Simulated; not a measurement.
# NiSb: rigid cleavage

The task, for NiSb: open the crystal across a (0 0 1) plane.

Program: an electronic-structure code. Level of theory: DFT PBE, scalar-relativistic, plane waves, PAW. These are calculated values, not measurements.

**1. The starting structure**

Symmetry: P6_3/mmc, No. 194, hexagonal system. The conventional cell has a = 3.976 Å, b = 3.976 Å, c = 5.157 Å, α = 90.00°, β = 90.00°, γ = 120.00°. Ni (site symmetry -3m) is surrounded by 2 Ni at 2.58 Å and 6 Sb at 2.63 Å. Sb (site symmetry -6m2) is surrounded by 6 Ni at 2.63 Å.

Coordinates:

```
CELL_PARAMETERS angstrom
-3.97597 0.00000 0.00000
-1.98799 -3.44329 0.00000
0.00000 0.00000 10.31376
ATOMIC_POSITIONS crystal
Ni 0.00000 0.00000 0.00000
Ni 0.00000 0.00000 0.50000
Ni 0.00000 0.00000 0.25000
Ni 0.00000 0.00000 0.75000
Sb 0.33333 0.33333 0.12500
Sb 0.33333 0.33333 0.62500
Sb 0.66667 0.66667 0.37500
Sb 0.66667 0.66667 0.87500
```

It is built from the cell relaxed beforehand with the same method (17.65 Å³/atom).

**2. Zero of energy**

The cell is repeated 2 times, 8 atoms in all. Reference values: F = -49298.9320 eV; pressure 0.03 GPa; largest force 0.000 eV/Å; gap on the mesh none (metal). It was computed beforehand with the settings of the runs below.

**3. Next: rigid cleavage**

The cut lies on the cell's a–b face, a (0 0 1) plane of area 13.69 Å², between layers 1.29 Å apart (Sb below, Ni above); the cell is 10.3 Å thick. Vector c is lengthened by d along the normal with the atoms' Cartesian places fixed: one unrelaxed cut per cell.

**4. d = 1.00 Å**

Input file input.yaml:

```yaml
crystal:
  lattice:
    - [-3.9759714207, 0.0, 0.0]
    - [-1.9879857103, -3.443292255, 0.0]
    - [0.0, 0.0, 11.313757746]
  atoms:
    - { symbol: Ni, position: [0.0, 0.0, 0.5127817709] }
    - { symbol: Ni, position: [0.0, 0.0, 0.0569757523] }
    - { symbol: Ni, position: [0.0, 0.0, 0.7406847801] }
    - { symbol: Ni, position: [0.0, 0.0, 0.2848787616] }
    - { symbol: Sb, position: [0.3333333333, 0.3333333333, 0.6267332755] }
    - { symbol: Sb, position: [0.3333333333, 0.3333333333, 0.170927257] }
    - { symbol: Sb, position: [0.6666666667, 0.6666666667, 0.8546362848] }
    - { symbol: Sb, position: [0.6666666667, 0.6666666667, 0.3988302662] }
basis:
  ecutwfc: 420
kpoints:
  mp_grid: { grid: [14, 14, 5] }
hamiltonian:
  xc: pbe
scf:
  occupations: { method: gaussian, width: 0.15 }
output:
  forces: true
  stress: true
  eigenvalues: true
```

Launch:

```bash
$ dft run input.yaml --threads 2 --pin off --max-ram 5120MiB --backend cpu --events-out ev --progress --plain --runs-dir out
```

Output, shortened:

```text
Warning: RAYON_NUM_THREADS=2 ignored (pool sized by the plan → 2); use --threads N
[...]
Pseudopotentials: kind: paw
Pseudopotential: Ni, paw, valence charge 18, recommended cutoff 420 eV (normal), Ni.paw
Pseudopotential: Sb, paw, valence charge 15, recommended cutoff 420 eV (normal), Sb.paw
Functional definition: PBE
[...]
Crystal: 8 atoms, lattice volume = 154.890 Å³
Basis set: ecut = 420 eV, 3061 PW (Γ), exchange–correlation on 54×54×160 points (8 copies of the dense FFT grid, shifted against one another)
Bands: 80, of which v1, the nominal top of the filled ones, is band 66 counted from 1 (65 counted from 0)
Symmetry: 6 space group operations
Space group: P3m1 (ITA 156), of the structure as read, at distance tolerance 5.4e-5 Å
k-points: 104 of 980 (time reversal used)
[...]
SCF iter   1: F=—  HF=-49297.787224 eV  |F-HF|=—  |Δ(HF+E_count)|=         —  Δρ=3.97e-3  dr2=4.78e-2  ethr=1.77e-3  ⟨swp⟩=6.4  Hψ=31119  notcnv=0  defer=116
[...]
SCF iter   9: F=-49297.785776 eV  HF=-49297.785776 eV  |F-HF|=3.92e-8  |Δ(HF+E_count)|=   4.86e-8  Δρ=6.13e-6  dr2=4.39e-8  ethr=7.58e-11  ⟨swp⟩=9.8  Hψ=35436  notcnv=0
[...]
SCF converged after 9 iterations
Free energy (F): -49297.785776 eV
[...]
E sigma→0 (E₀):  -49297.755139 eV
Entropy (-TS):   -0.061273 eV (-7.659 meV/atom)
Fermi energy:    12.962447 eV
[...]
--- Forces (eV/Å), atoms counted from 1 ---
  atom   1  Ni    -0.00000000    -0.00000000    -0.13320115
  atom   2  Ni    -0.00000000     0.00000000    -0.28530114
  atom   3  Ni     0.00000000    -0.00000000     0.24812509
  atom   4  Ni     0.00000000     0.00000000    -0.00264024
  atom   5  Sb     0.00000000    -0.00000000     0.33826561
  atom   6  Sb    -0.00000000     0.00000000    -0.79810449
  atom   7  Sb     0.00000000     0.00000000     0.75344706
  atom   8  Sb    -0.00000000     0.00000000    -0.12059206
[...]
--- Stress (GPa, compression-positive) ---
       -2.627111       0.000000      -0.000000
        0.000000      -2.627111      -0.000000
       -0.000000      -0.000000      -5.076235
  P = ⅓ Tr σ = -3.4435 GPa (-34.435 kbar)
--- Band table (eV; the first three rows and the last of 104) ---
[...]
```

Run time: 68 s. Hardware: 2 threads of Arm Neoverse V1, shared host; peak memory 1.1 GiB.

**5. d = 3.00 Å**

Input file input.yaml:

```yaml
crystal:
  lattice:
    - [-3.9759714207, 0.0, 0.0]
    - [-1.9879857103, -3.443292255, 0.0]
    - [0.0, 0.0, 13.313757746]
  atoms:
    - { symbol: Ni, position: [0.0, 0.0, 0.4357514116] }
    - { symbol: Ni, position: [0.0, 0.0, 0.0484168235] }
    - { symbol: Ni, position: [0.0, 0.0, 0.6294187057] }
    - { symbol: Ni, position: [0.0, 0.0, 0.2420841176] }
    - { symbol: Sb, position: [0.3333333333, 0.3333333333, 0.5325850587] }
    - { symbol: Sb, position: [0.3333333333, 0.3333333333, 0.1452504705] }
    - { symbol: Sb, position: [0.6666666667, 0.6666666667, 0.7262523527] }
    - { symbol: Sb, position: [0.6666666667, 0.6666666667, 0.3389177646] }
basis:
  ecutwfc: 420
kpoints:
  mp_grid: { grid: [14, 14, 5] }
hamiltonian:
  xc: pbe
scf:
  occupations: { method: gaussian, width: 0.15 }
output:
  forces: true
  stress: true
  eigenvalues: true
```

Launch:

```bash
$ dft run input.yaml --threads 2 --pin off --max-ram 5120MiB --backend cpu --events-out ev --progress --plain --runs-dir out
```

Output, shortened:

```text
Warning: RAYON_NUM_THREADS=2 ignored (pool sized by the plan → 2); use --threads N
[...]
[... 4 set-up lines as earlier in the session ...]
[...]
Crystal: 8 atoms, lattice volume = 182.271 Å³
Basis set: ecut = 420 eV, 3573 PW (Γ), exchange–correlation on 54×54×180 points (8 copies of the dense FFT grid, shifted against one another)
Bands: 80, of which v1, the nominal top of the filled ones, is band 66 counted from 1 (65 counted from 0)
[... 1 set-up line as earlier in the session ...]
Space group: P3m1 (ITA 156), of the structure as read, at distance tolerance 5.7e-5 Å
k-points: 104 of 980 (time reversal used)
[...]
SCF converged after 10 iterations
Free energy (F): -49296.756910 eV
[...]
E sigma→0 (E₀):  -49296.725307 eV
Entropy (-TS):   -0.063206 eV (-7.901 meV/atom)
Fermi energy:    10.277236 eV
[...]
--- Forces (eV/Å), atoms counted from 1 ---
  atom   1  Ni    -0.00000000     0.00000000    -0.31474785
  atom   2  Ni     0.00000000    -0.00000000     1.04866750
  atom   3  Ni    -0.00000000     0.00000000    -0.10554275
  atom   4  Ni     0.00000000    -0.00000000     0.24171825
  atom   5  Sb    -0.00000000     0.00000000     0.66305422
  atom   6  Sb     0.00000000    -0.00000000    -1.29959027
  atom   7  Sb    -0.00000000     0.00000000    -0.10657245
  atom   8  Sb     0.00000000    -0.00000000    -0.12713382
[...]
--- Stress (GPa, compression-positive) ---
       -3.302363       0.000000       0.000000
        0.000000      -3.302363       0.000000
       -0.000000       0.000000      -2.136345
  P = ⅓ Tr σ = -2.9137 GPa (-29.137 kbar)
--- Band table (eV; the first three rows and the last of 104) ---
[...]
```

Run time: 87 s. Hardware: 2 threads of Arm Neoverse V1, shared host; peak memory 1.2 GiB.

**6. At d = 0.50 Å**

Input file input.yaml:

```yaml
crystal:
  lattice:
    - [-3.9759714207, 0.0, 0.0]
    - [-1.9879857103, -3.443292255, 0.0]
    - [0.0, 0.0, 10.813757746]
  atoms:
    - { symbol: Ni, position: [0.0, 0.0, 0.5364914647] }
    - { symbol: Ni, position: [0.0, 0.0, 0.0596101627] }
    - { symbol: Ni, position: [0.0, 0.0, 0.7749321157] }
    - { symbol: Ni, position: [0.0, 0.0, 0.2980508137] }
    - { symbol: Sb, position: [0.3333333333, 0.3333333333, 0.6557117902] }
    - { symbol: Sb, position: [0.3333333333, 0.3333333333, 0.1788304882] }
    - { symbol: Sb, position: [0.6666666667, 0.6666666667, 0.8941524412] }
    - { symbol: Sb, position: [0.6666666667, 0.6666666667, 0.4172711392] }
basis:
  ecutwfc: 420
kpoints:
  mp_grid: { grid: [14, 14, 5] }
hamiltonian:
  xc: pbe
scf:
  occupations: { method: gaussian, width: 0.15 }
output:
  forces: true
  stress: true
  eigenvalues: true
```

Launch:

```bash
$ dft run input.yaml --threads 2 --pin off --max-ram 5120MiB --backend cpu --events-out ev --progress --plain --runs-dir out
```

Output:

```text
Warning: RAYON_NUM_THREADS=2 ignored (pool sized by the plan → 2); use --threads N
Engine: dft, aarch64-unknown-linux-gnu
[... 4 set-up lines as earlier in the session ...]
  parameter kappa = 0.804
  parameter beta = 0.06672455060314922
  exchange = pbe_x(kappa = kappa, mu = beta*pi^2/3)
  correlation = pbe_c(beta = beta)
Crystal: 8 atoms, lattice volume = 148.045 Å³
Basis set: ecut = 420 eV, 2917 PW (Γ), exchange–correlation on 54×54×150 points (8 copies of the dense FFT grid, shifted against one another)
Bands: 80, of which v1, the nominal top of the filled ones, is band 66 counted from 1 (65 counted from 0)
[... 1 set-up line as earlier in the session ...]
Space group: P3m1 (ITA 156), of the structure as read, at distance tolerance 5.3e-5 Å
k-points: 104 of 980 (time reversal used)
Non-local potential: Ni, projectors of the file, l = 0: 3, l = 1: 2, l = 2: 3, l = 3: 1
Non-local potential: Sb, projectors of the file, l = 0: 2, l = 1: 2, l = 2: 2, l = 3: 2
PAW form: soft (Blöchl's): semilocal exchange-correlation on the pseudo side does not see the compensation charge
PAW one-centre angular grid: Ni, 590 points (default); XC on 64 Gauss nodes
PAW one-centre angular grid: Sb, 590 points (default); XC on 64 Gauss nodes
Initial density: superposition of atomic densities (neutral atoms: chi_scale 0, normalization atom), corrected by the library's trained network
Initial wavefunctions: pseudopotential atomic-orbital guess
Functional: x = pbe(κ = 0.804, μ = 0.2195149727645171), c = pbe(β = 0.06672455060314922)
SCF iter   1: F=—  HF=-49298.469746 eV  |F-HF|=—  |Δ(HF+E_count)|=         —  Δρ=4.69e-3  dr2=3.23e-2  ethr=1.77e-3  ⟨swp⟩=6.2  Hψ=30825  notcnv=0  defer=95
preconditioner: auto → LDOS  [metal: Δε(μ)=0.018 eV  Ē_g=17.736 eV  σ=0.150 eV  W_gap=0.07  n_scr=50 (ndim 8)  ℏωp=30.5 eV  f_vac=0.010  D(μ)=4.75/eV (n_scr^D=38)  β→1.0]
SCF iter   2: F=—  HF=-49298.471192 eV  |F-HF|=—  |Δ(HF+E_count)|=   1.45e-3  Δρ=4.27e-3  dr2=1.55e-2  ethr=2.45e-5  ⟨swp⟩=2.0  Hψ=16359  notcnv=0  defer=99
preconditioner: auto → Kerker (q_TF=auto, 2.677 Å⁻¹)  [metal: Δε(μ)=0.006 eV  Ē_g=17.717 eV  σ=0.150 eV  W_gap=0.02  n_scr=50 (ndim 8)  ℏωp=30.5 eV  f_vac=0.009  D(μ)=4.86/eV (n_scr^D=38)  β→0.5]
SCF iter   3: F=—  HF=-49298.469650 eV  |F-HF|=—  |Δ(HF+E_count)|=   1.54e-3  Δρ=3.00e-3  dr2=1.04e-2  ethr=1.18e-5  ⟨swp⟩=2.0  Hψ=10056  notcnv=0  defer=99
SCF iter   4: F=—  HF=-49298.468858 eV  |F-HF|=—  |Δ(HF+E_count)|=   7.92e-4  Δρ=6.16e-4  dr2=7.46e-4  ethr=7.85e-6  ⟨swp⟩=1.4  Hψ=7889  notcnv=0  defer=99
SCF iter   5: F=—  HF=-49298.468825 eV  |F-HF|=—  |Δ(HF+E_count)|=   3.35e-5  Δρ=1.88e-4  dr2=8.37e-5  ethr=5.65e-7  ⟨swp⟩=2.0  Hψ=10763  notcnv=0  defer=99
SCF iter   6: F=—  HF=-49298.468814 eV  |F-HF|=—  |Δ(HF+E_count)|=   1.10e-5  Δρ=4.57e-5  dr2=1.40e-5  ethr=6.34e-8  ⟨swp⟩=1.7  Hψ=9791  notcnv=0  defer=99
SCF iter   7: F=—  HF=-49298.468812 eV  |F-HF|=—  |Δ(HF+E_count)|=   1.75e-6  Δρ=2.42e-5  dr2=2.49e-6  ethr=1.06e-8  ⟨swp⟩=2.2  Hψ=10517  notcnv=0  defer=99
SCF iter   8: F=—  HF=-49298.468812 eV  |F-HF|=—  |Δ(HF+E_count)|=   8.65e-8  Δρ=1.09e-5  dr2=4.41e-7  ethr=1.89e-9  ⟨swp⟩=1.0  Hψ=7689  notcnv=0  defer=99
```

Wall time 66 s (2 threads of Arm Neoverse V1, shared host).

Time ran out before the run ended; nothing from it is used below.

**7. Results of the scan**

```
     point  energy above the reference (meV/cell)  pressure (GPa)  largest force (eV/Å)
d = 1.00 Å                                 1146.3            -3.4                  0.80
d = 3.00 Å                                 2175.1            -2.9                  1.30
```

**8. What came out**

| quantity | value |
| --- | --- |
| points finished | 2 |
| costliest of them | 2175.1 meV/cell at d = 3.00 Å |

No fit is made from so few points. Spin-orbit coupling is left out for Sb. The final runs have no spin polarisation. 
